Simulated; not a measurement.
# GeN (quartet): correlated methods under varied settings

Aim: run GeN (quartet) at one geometry under a spread of methods and options, and see what each costs and gives.

Program: an electronic-structure code, Gaussian basis. Level of theory: the settings change from run to run. These are calculated values, not measurements.

17 further runs of the same task are left out: 10 that didn't finish, 7 set aside as unsound or not needed.

## Step 1: What is computed

The geometry is a PBE0/def2-TZVP stationary point (not a proven minimum) of the parent state, kept for this charge and spin. No spin-orbit coupling is included. The filled d shell of Ge may be among the frozen orbitals whatever the setting's name suggests; the logs give the count.

2 atoms, charge 0, spin multiplicity 4.

Atoms are counted from 1 here; the program's logs count them from 0.

Bond lengths: Ge1–N2 1.739 Å.

## Step 2: CISD/pcseg-2

Input file in.yaml:

```yaml
crystal:
  periodic: [false, false, false]
  atoms:
    - {symbol: Ge, position_ang: [0.000000, 0.000000, 0.000000]}
    - {symbol: N, position_ang: [0.000000, 0.000000, 1.738805]}
basis:
  gaussian: {orbitals: pcseg-2}
magnetization: {spin_polarized: false, initial_magnetization: 3}
correlation: {active_space: {ras: {orbitals: [3, 3, 52], electrons: 9, max_holes: 2, max_particles: 2}, fixed_orbitals: true}}
```

Started as:

```
$ dft run in.yaml --threads 1 --pin off --events-out ev --progress --plain --max-ram 2393MiB
```

Log:

```text
Functional definition: HF
  name "HF"
  cite "Fock, Z. Phys. 61, 126 (1930) doi:10.1007/BF01340294"
  parent pbe
  exchange = exact_x
  correlation = 0
483 factors; integrals over basis functions are off by at most 1.4e-3 eV
mean field evaluation 1: about -57949.4666 eV, gradient 1.6e1 eV
mean field evaluation 2: about -57949.4716 eV, gradient 1.6e1 eV
mean field evaluation 4: about -57950.8525 eV, gradient 3.0e0 eV
mean field evaluation 8: about -57951.1375 eV, gradient 2.3e-1 eV
mean field evaluation 16: about -57951.1381 eV, gradient 3.5e-3 eV
mean field evaluation 32: about -57952.0230 eV, gradient 4.1e-4 eV
mean field evaluation 64: about -57947.0415 eV, gradient 3.0e-6 eV
mean field evaluation 96: about -57951.5543 eV, gradient 5.7e-1 eV
mean field evaluation 128: about -57952.0143 eV, gradient 3.0e-1 eV
mean field evaluation 160: about -57951.5606 eV, gradient 5.6e-2 eV
mean field evaluation 192: about -57951.2593 eV, gradient 4.6e0 eV
mean field evaluation 224: about -57952.0228 eV, gradient 6.5e-2 eV
mean field evaluation 256: about -57951.5611 eV, gradient 8.0e-2 eV
mean field evaluation 288: about -57951.1381 eV, gradient 1.5e-5 eV
mean field -57952.02298025 eV, -2129.6975632321 hartree, gradient 5.7e-6 eV, S^2 3.750000; 19 other end points of the search recorded, 0 dependent functions left out
reference -57952.02298025 eV, -2129.6975632321 hartree; 21, 18 occupied and 52, 55 virtual orbitals, 483 factors
state -57957.75010646 eV, -2129.9080312385 hartree
Total energy: -57957.75010646 eV, -2129.9080312385 hartree
```

Wall time 20 s (1 thread of AMD EPYC 7R43, shared host).

From the report: 84,068 determinants.

## Step 3: CASSCF(3,4)/cc-pVDZ

Input file in.yaml:

```yaml
crystal:
  periodic: [false, false, false]
  atoms:
    - {symbol: Ge, position_ang: [0.000000, 0.000000, 0.000000]}
    - {symbol: N, position_ang: [0.000000, 0.000000, 1.738805]}
basis:
  gaussian: {orbitals: cc-pVDZ}
magnetization: {spin_polarized: false, initial_magnetization: 3}
correlation: {active_space: {window: {electrons: 3, orbitals: 4}}}
accuracy: high
```

Same command.

Log, cut to the lines that bear on the results:

```text
Functional definition: HF
  name "HF"
  cite "Fock, Z. Phys. 61, 126 (1930) doi:10.1007/BF01340294"
  parent pbe
[...]
781 factors; integrals over basis functions are off by at most 4.4e-9 eV
[...]
mean field -57950.42920345 eV, -2129.6389930149 hartree, gradient 2.9e-8 eV, S^2 3.750000; 17 other end points of the search recorded, 0 dependent functions left out
reference -57950.42920345 eV, -2129.6389930149 hartree; 21, 18 occupied and 20, 23 virtual orbitals, 781 factors
state -57950.42920345 eV, -2129.6389930149 hartree
Total energy: -57950.42920345 eV, -2129.6389930149 hartree
```

Wall time 9.5 s (1 thread of AMD EPYC 7R43, shared host).

From the report: 4 determinants; active occupations 1.00, 1.00, 1.00, 0.00. With so small a space the active step adds no correlation: the energy is the mean field's.

## Step 4: CCSDT on UHF/STO-3G

Input file in.yaml:

```yaml
crystal:
  periodic: [false, false, false]
  atoms:
    - {symbol: Ge, position_ang: [0.000000, 0.000000, 0.000000]}
    - {symbol: N, position_ang: [0.000000, 0.000000, 1.738805]}
basis:
  gaussian: {orbitals: STO-3G}
magnetization: {spin_polarized: true, initial_magnetization: 3}
correlation: {method: ccsdt, electrons: outside_noble_gas}
```

Same command.

Log, cut to the lines that bear on the results:

```text
Functional definition: HF
  name "HF"
  cite "Fock, Z. Phys. 61, 126 (1930) doi:10.1007/BF01340294"
  parent pbe
[...]
292 factors; integrals over basis functions are off by at most 3.5e-8 eV
[...]
mean field -57289.42418428 eV, -2105.3475066058 hartree, gradient 2.3e-6 eV, S^2 3.762744; 11 other end points of the search recorded, 0 dependent functions left out
determinant -57289.42418428 eV, -2105.3475066058 hartree, with singles and doubles -57290.45793287 eV, -2105.3854961659 hartree
determinant -57288.78750258 eV, -2105.3241089848 hartree, with singles and doubles -57290.70274853 eV, -2105.3944929753 hartree
determinant -57288.17129665 eV, -2105.3014638348 hartree, with singles and doubles -57289.75237648 eV, -2105.3595674466 hartree
determinant -57289.42418428 eV, -2105.3475066058 hartree, with singles and doubles -57290.45851667 eV, -2105.3855176200 hartree
determinant -57288.78750258 eV, -2105.3241089848 hartree, with singles and doubles -57290.85976832 eV, -2105.4002633461 hartree
15 core orbitals not correlated, not the lowest: weight in the atoms' cores, before any rotation towards them, 0.502 or more for the frozen orbitals, at most 0.447 for the correlated occupied ones
reference -57288.78750258 eV, -2105.3241089848 hartree; 6, 3 occupied and 2, 5 virtual orbitals, 292 factors
second order -1.06298928 eV of doubles, -0.00000000 eV of singles
cycle   1  -1.29755886 eV  change   -2.6e-1 eV  update   8.6e-2
[...]
cycle  29  -2.55271024 eV  change    1.5e-7 eV  update   2.0e-7
WARN: these amplitudes may be one of several solutions (largest doubles amplitude 0.91, level shift 0.45 eV)
Total energy: -57291.34021282 eV, -2105.4179193560 hartree
```

Run time: 2.7 s. Hardware: 1 thread of AMD EPYC 7R43, shared host.

From the report: ⟨S²⟩ of the determinant 3.919 (pure quartet: 3.75); correlation -2.5527 eV; T1 0.091; largest double amplitude 0.91. The report flags that the cluster equations may have other roots.

## Step 5: CCSD(T) on ROHF/cc-pVTZ

Input file in.yaml:

```yaml
crystal:
  periodic: [false, false, false]
  atoms:
    - {symbol: Ge, position_ang: [0.000000, 0.000000, 0.000000]}
    - {symbol: N, position_ang: [0.000000, 0.000000, 1.738805]}
basis:
  gaussian: {orbitals: cc-pVTZ}
magnetization: {spin_polarized: false, initial_magnetization: 3}
correlation: {method: ccsd_t, electrons: outside_noble_gas, diis_vectors: 12}
scf: {lower_state_search: light}
```

Same command.

Log, cut to the lines that bear on the results:

```text
Functional definition: HF
  name "HF"
  cite "Fock, Z. Phys. 61, 126 (1930) doi:10.1007/BF01340294"
  parent pbe
[...]
470 factors; integrals over basis functions are off by at most 1.3e-3 eV
[...]
mean field -57952.85302143 eV, -2129.7280666831 hartree, gradient 9.3e-7 eV, S^2 3.750000; 19 other end points of the search recorded, 0 dependent functions left out
[...]
determinant -57952.85302143 eV, -2129.7280666831 hartree, with singles and doubles -57959.06922006 eV, -2129.9565077691 hartree
determinant -57952.36181928 eV, -2129.7100153367 hartree, with singles and doubles -57959.08841882 eV, -2129.9572133106 hartree
determinant -57951.93038606 eV, -2129.6941604584 hartree, with singles and doubles -57958.60959911 eV, -2129.9396170105 hartree
determinant -57947.80736034 eV, -2129.5426420578 hartree, with singles and doubles -57955.02342259 eV, -2129.8078274546 hartree
determinant -57952.85302143 eV, -2129.7280666831 hartree, with singles and doubles -57959.00295629 eV, -2129.9540726203 hartree
determinant -57952.36181928 eV, -2129.7100153367 hartree, with singles and doubles -57959.05067026 eV, -2129.9558260766 hartree
determinant -57951.93038606 eV, -2129.6941604584 hartree, with singles and doubles -57958.56348762 eV, -2129.9379224449 hartree
15 core orbitals not correlated: weight in the atoms' cores, before any rotation towards them, 0.993 or more for the frozen orbitals, at most 0.006 for the correlated occupied ones
reference -57952.36181928 eV, -2129.7100153367 hartree; 6, 3 occupied and 52, 55 virtual orbitals, 470 factors
second order -5.66197916 eV of doubles, -0.17269710 eV of singles
cycle   1  -6.68885038 eV  change    6.1e-7 eV  update   2.2e-6
perturbative correction -0.34734587 eV, -0.0127647253 hartree
WARN: the results are in doubt because among natural orbitals full CI differs from the method by -0.118 eV
Total energy: -57959.39801552 eV, -2129.9685907795 hartree
In doubt: among natural orbitals full CI differs from the method by -0.118 eV
```

It took 31 s on 1 thread of AMD EPYC 7R43, shared host.

From the report: correlation -7.0362 eV; T1 0.061; largest double amplitude 0.08. Mind the lines of doubt at the end of the log.

## Step 6: CCSDTQ on UHF/STO-3G

Input file in.yaml:

```yaml
crystal:
  periodic: [false, false, false]
  atoms:
    - {symbol: Ge, position_ang: [0.000000, 0.000000, 0.000000]}
    - {symbol: N, position_ang: [0.000000, 0.000000, 1.738805]}
basis:
  gaussian: {orbitals: STO-3G, point_charges: [{charge: -0.50, position_ang: [4.469, 0.302, -0.377]}]}
magnetization: {spin_polarized: true, initial_magnetization: 3}
hamiltonian: {pseudopotentials: {relativity: scalar}}
correlation: {method: ccsdtq, electrons: outside_noble_gas}
```

Launched as before.

Log, cut to the lines that bear on the results:

```text
Functional definition: HF
  name "HF"
  cite "Fock, Z. Phys. 61, 126 (1930) doi:10.1007/BF01340294"
  parent pbe
[...]
292 factors; integrals over basis functions are off by at most 5.0e-8 eV
[...]
mean field -57747.54414071 eV, -2122.1831044796 hartree, gradient 2.3e-6 eV, S^2 3.792422; 15 other end points of the search recorded, 0 dependent functions left out
determinant -57747.54414071 eV, -2122.1831044796 hartree, with singles and doubles -57748.58343142 eV, -2122.2212977090 hartree
determinant -57747.46037632 eV, -2122.1800261951 hartree, with singles and doubles -57748.49325554 eV, -2122.2179838066 hartree
determinant -57746.82891043 eV, -2122.1568202520 hartree, with singles and doubles -57748.72468916 eV, -2122.2264888351 hartree
determinant -57746.79854507 eV, -2122.1557043454 hartree, with singles and doubles -57748.70655475 eV, -2122.2258224080 hartree
[...]
determinant -57747.46037632 eV, -2122.1800261951 hartree, with singles and doubles -57748.49415500 eV, -2122.2180168611 hartree
determinant -57746.82891043 eV, -2122.1568202520 hartree, with singles and doubles -57748.87811762 eV, -2122.2321272271 hartree
determinant -57746.79854507 eV, -2122.1557043454 hartree, with singles and doubles -57748.86959751 eV, -2122.2318141188 hartree
15 core orbitals not correlated, not the lowest: weight in the atoms' cores, before any rotation towards them, 0.534 or more for the frozen orbitals, at most 0.416 for the correlated occupied ones
reference -57746.82891043 eV, -2122.1568202520 hartree; 6, 3 occupied and 2, 5 virtual orbitals, 292 factors
second order -1.06567456 eV of doubles, -0.00000000 eV of singles
cycle   1  -1.30142629 eV  change   -2.5e-1 eV  update   8.8e-2
[...]
cycle  36  -2.53487865 eV  change    6.2e-8 eV  update   4.0e-7
WARN: these amplitudes may be one of several solutions (largest doubles amplitude 0.90, level shift 0.21 eV)
Total energy: -57749.36378908 eV, -2122.2499753242 hartree
Relativity: scalar
```

Run time: 15 s. Hardware: 1 thread of AMD EPYC 7R43, shared host.

From the report: ⟨S²⟩ of the determinant 3.904 (pure quartet: 3.75); correlation -2.5349 eV; T1 0.092; largest double amplitude 0.90. The report flags that the cluster equations may have other roots.

## Step 7: CCSD(T) on UHF/cc-pVTZ

Input file in.yaml:

```yaml
crystal:
  periodic: [false, false, false]
  atoms:
    - {symbol: Ge, position_ang: [0.000000, 0.000000, 0.000000]}
    - {symbol: N, position_ang: [0.000000, 0.000000, 1.738805]}
basis:
  gaussian: {orbitals: cc-pVTZ}
magnetization: {spin_polarized: true, initial_magnetization: 3}
hamiltonian: {pseudopotentials: {relativity: scalar}}
correlation: {method: ccsd_t, electrons: outside_noble_gas}
scf: {lower_state_search: light}
output: {forces: true}
```

Launched as before.

Log, cut to the lines that bear on the results:

```text
Functional definition: HF
  name "HF"
  cite "Fock, Z. Phys. 61, 126 (1930) doi:10.1007/BF01340294"
  parent pbe
[...]
473 factors; integrals over basis functions are off by at most 1.3e-3 eV
[...]
mean field -58420.23316386 eV, -2146.9039701155 hartree, gradient 6.7e-7 eV, S^2 3.786559; 14 other end points of the search recorded, 0 dependent functions left out
determinant -58420.23316386 eV, -2146.9039701155 hartree, with singles and doubles -58426.15107853 eV, -2147.1214494684 hartree
determinant -58419.78353443 eV, -2146.8874465387 hartree, with singles and doubles -58426.16367737 eV, -2147.1219124672 hartree
determinant -58419.31264367 eV, -2146.8701416224 hartree, with singles and doubles -58425.68958553 eV, -2147.1044899134 hartree
determinant -58420.23316386 eV, -2146.9039701155 hartree, with singles and doubles -58426.10281354 eV, -2147.1196757626 hartree
[...]
determinant -58419.31264367 eV, -2146.8701416224 hartree, with singles and doubles -58425.65830947 eV, -2147.1033405394 hartree
15 core orbitals not correlated: weight in the atoms' cores, before any rotation towards them, 0.991 or more for the frozen orbitals, at most 0.008 for the correlated occupied ones
reference -58419.78353443 eV, -2146.8874465387 hartree; 6, 3 occupied and 52, 55 virtual orbitals, 473 factors
second order -5.49274704 eV of doubles, -0.00000000 eV of singles
cycle   1  -6.36064406 eV  change    1.1e-6 eV  update   2.4e-6
[...]
cycle   3  -6.36064222 eV  change    1.2e-6 eV  update   1.0e-6
perturbative correction -0.32736506 eV, -0.0120304440 hartree
[...]
Total energy: -58426.47154170 eV, -2147.1332262728 hartree
Relativity: scalar
Atom 0 at     0.000000     0.000000     0.000000 Å, force    -0.000000    -0.000000    -3.114462 eV/Å
Atom 1 at     0.000000     0.000000     1.738805 Å, force    -0.000000     0.000000     3.114462 eV/Å
Dipole moment:    -0.000000    -0.000000    -0.251360 e Å
```

Wall time 32 s (1 thread of AMD EPYC 7R43, shared host); peak memory 0.28 GiB.

From the report: ⟨S²⟩ of the determinant 3.855 (pure quartet: 3.75); correlation -6.6880 eV; T1 0.050; largest double amplitude 0.08.

## Step 8: MP2 on ROHF/cc-pVDZ

Input file in.yaml:

```yaml
crystal:
  periodic: [false, false, false]
  atoms:
    - {symbol: Ge, position_ang: [0.000000, 0.000000, 0.000000]}
    - {symbol: N, position_ang: [0.000000, 0.000000, 1.738805]}
basis:
  gaussian: {orbitals: cc-pVDZ}
magnetization: {spin_polarized: false, initial_magnetization: 3}
correlation: {method: mp2, electrons: outside_noble_gas}
output: {forces: true}
```

The command is unchanged.

Log, cut to the lines that bear on the results:

```text
Functional definition: HF
  name "HF"
  cite "Fock, Z. Phys. 61, 126 (1930) doi:10.1007/BF01340294"
  parent pbe
[...]
465 factors; integrals over basis functions are off by at most 4.8e-4 eV
[...]
mean field -57950.42899602 eV, -2129.6389853923 hartree, gradient 1.0e-6 eV, S^2 3.750000; 19 other end points of the search recorded, 0 dependent functions left out
[...]
15 core orbitals not correlated: weight in the atoms' cores, before any rotation towards them, 0.995 or more for the frozen orbitals, at most 0.006 for the correlated occupied ones
reference -57950.42899602 eV, -2129.6389853923 hartree; 6, 3 occupied and 20, 23 virtual orbitals, 465 factors
second order -3.99375892 eV of doubles, -0.14788434 eV of singles
[...]
Total energy: -57954.57063928 eV, -2129.7911879748 hartree
Atom 0 at     0.000000     0.000000     0.000000 Å, force     0.000000    -0.000000    -7.009604 eV/Å
Atom 1 at     0.000000     0.000000     1.738805 Å, force    -0.000000     0.000000     7.009604 eV/Å
Dipole moment:     0.000000    -0.000000    -0.102931 e Å
```

It took 6 s on 1 thread of AMD EPYC 7R43, shared host.

## Step 9: MRCISD+Q(3,4)/6-31G

Input file in.yaml:

```yaml
crystal:
  periodic: [false, false, false]
  atoms:
    - {symbol: Ge, position_ang: [0.000000, 0.000000, 0.000000]}
    - {symbol: N, position_ang: [0.000000, 0.000000, 1.738805]}
basis:
  gaussian: {orbitals: 6-31G, point_charges: [{charge: -1.00, position_ang: [2.757, 0.355, -0.034]}]}
magnetization: {spin_polarized: false, initial_magnetization: 3}
correlation: {method: fic_mrcisd_q, electrons: valence, active_space: {window: {electrons: 3, orbitals: 4}}}
```

Launched as before.

Log, cut to the lines that bear on the results:

```text
Functional definition: HF
  name "HF"
  cite "Fock, Z. Phys. 61, 126 (1930) doi:10.1007/BF01340294"
  parent pbe
[...]
385 factors; integrals over basis functions are off by at most 5.3e-4 eV
[...]
mean field -57942.92652970 eV, -2129.3632748404 hartree, gradient 2.3e-6 eV, S^2 3.750000; 15 other end points of the search recorded, 0 dependent functions left out
reference -57942.92652970 eV, -2129.3632748404 hartree; 21, 18 occupied and 17, 20 virtual orbitals, 385 factors
state -57942.92652970 eV, -2129.3632748404 hartree
contracted CI cycle   1: correlation 0.00000000 eV, 0.0000000000 hartree, residual 3.56e1 eV
contracted CI cycle   2: correlation -6.05097052 eV, -0.2223690650 hartree, residual 4.10e0 eV
contracted CI cycle   3: correlation -6.21459489 eV, -0.2283821497 hartree, residual 9.42e-1 eV
contracted CI cycle   4: correlation -6.22654423 eV, -0.2288212799 hartree, residual 2.75e-1 eV
contracted CI cycle   5: correlation -6.22764305 eV, -0.2288616609 hartree, residual 8.72e-2 eV
contracted CI cycle   6: correlation -6.22779423 eV, -0.2288672167 hartree, residual 4.08e-2 eV
contracted CI cycle   7: correlation -6.22782921 eV, -0.2288685021 hartree, residual 1.81e-2 eV
contracted CI cycle   8: correlation -6.22783568 eV, -0.2288687399 hartree, residual 7.21e-3 eV
contracted CI cycle   9: correlation -6.22783656 eV, -0.2288687721 hartree, residual 3.12e-3 eV
contracted CI cycle  10: correlation -6.22783671 eV, -0.2288687778 hartree, residual 1.24e-3 eV
state -57942.92652970 eV, -2129.3632748404 hartree; corrected -57949.55648566 eV, -2129.6069212279 hartree
WARN: 1 active orbitals are nearly empty or full. The corrections depend on them more than the energy does, and are more stable in an active space without them
Total energy: -57949.55648566 eV, -2129.6069212279 hartree
```

Wall time 4 s (1 thread of AMD EPYC 7R43, shared host).

From the report: 4 determinants; active occupations 1.00, 1.00, 1.00, 0.00. The report marks this result as in doubt.

## Step 10: MP2 on ROHF/aug-cc-pVDZ

Input file in.yaml:

```yaml
crystal:
  periodic: [false, false, false]
  atoms:
    - {symbol: Ge, position_ang: [0.000000, 0.000000, 0.000000]}
    - {symbol: N, position_ang: [0.000000, 0.000000, 1.738805]}
basis:
  gaussian: {orbitals: aug-cc-pVDZ}
magnetization: {spin_polarized: false, initial_magnetization: 3}
correlation: {method: mp2, electrons: valence}
```

The command is unchanged.

Log, cut to the lines that bear on the results:

```text
Functional definition: HF
  name "HF"
  cite "Fock, Z. Phys. 61, 126 (1930) doi:10.1007/BF01340294"
  parent pbe
[...]
640 factors; integrals over basis functions are off by at most 9.8e-4 eV
[...]
mean field -57950.66330312 eV, -2129.6475960194 hartree, gradient 2.0e-6 eV, S^2 3.750000; 15 other end points of the search recorded, 0 dependent functions left out
[...]
10 core orbitals not correlated: weight in the atoms' cores, before any rotation towards them, 1.000 or more for the frozen orbitals, at most 0.000 for the correlated occupied ones
reference -57950.66330312 eV, -2129.6475960194 hartree; 11, 8 occupied and 38, 41 virtual orbitals, 640 factors
second order -4.75921084 eV of doubles, -0.15867232 eV of singles
Total energy: -57955.58118628 eV, -2129.8283248919 hartree
```

Wall time 18 s (1 thread of AMD EPYC 7R43, shared host).

## Step 11: All runs side by side

 † marks a result that the program doubts.

```csv
level,correlated,functions,energy (eV),time
CISD/pcseg-2,outside noble gas,73,-57957.7501,20 s
"CASSCF(3,4)/cc-pVDZ",,41,-57950.4292,9.5 s
CCSDT on UHF/STO-3G †,outside noble gas,23,-57291.3402,2.7 s
CCSD(T) on ROHF/cc-pVTZ †,outside noble gas,73,-57959.3980,31 s
"CCSDTQ on UHF/STO-3G (beside a point charge, relativity set) †",outside noble gas,23,-57749.3638,15 s
CCSD(T) on UHF/cc-pVTZ (relativity set),outside noble gas,73,-58426.4715,32 s
MP2 on ROHF/cc-pVDZ,outside noble gas,41,-57954.5706,6 s
"MRCISD+Q(3,4)/6-31G (beside a point charge) †",valence,38,-57949.5565,4 s
MP2 on ROHF/aug-cc-pVDZ,valence,59,-57955.5812,18 s
```

## Step 12: Results

| quantity | value |
| --- | --- |
| runs | 9 |
| quickest | CCSDT on UHF/STO-3G †, 2.7 s |
| slowest | CCSD(T) on UHF/cc-pVTZ (relativity set), 32 s |

What this shows: Total energies in different bases, with other cores or another treatment of relativity can't be set against each other. CCSD(T) on UHF/cc-pVTZ (relativity set) took 12 times as long as CCSDT on UHF/STO-3G †; the jobs differ in more than the method.
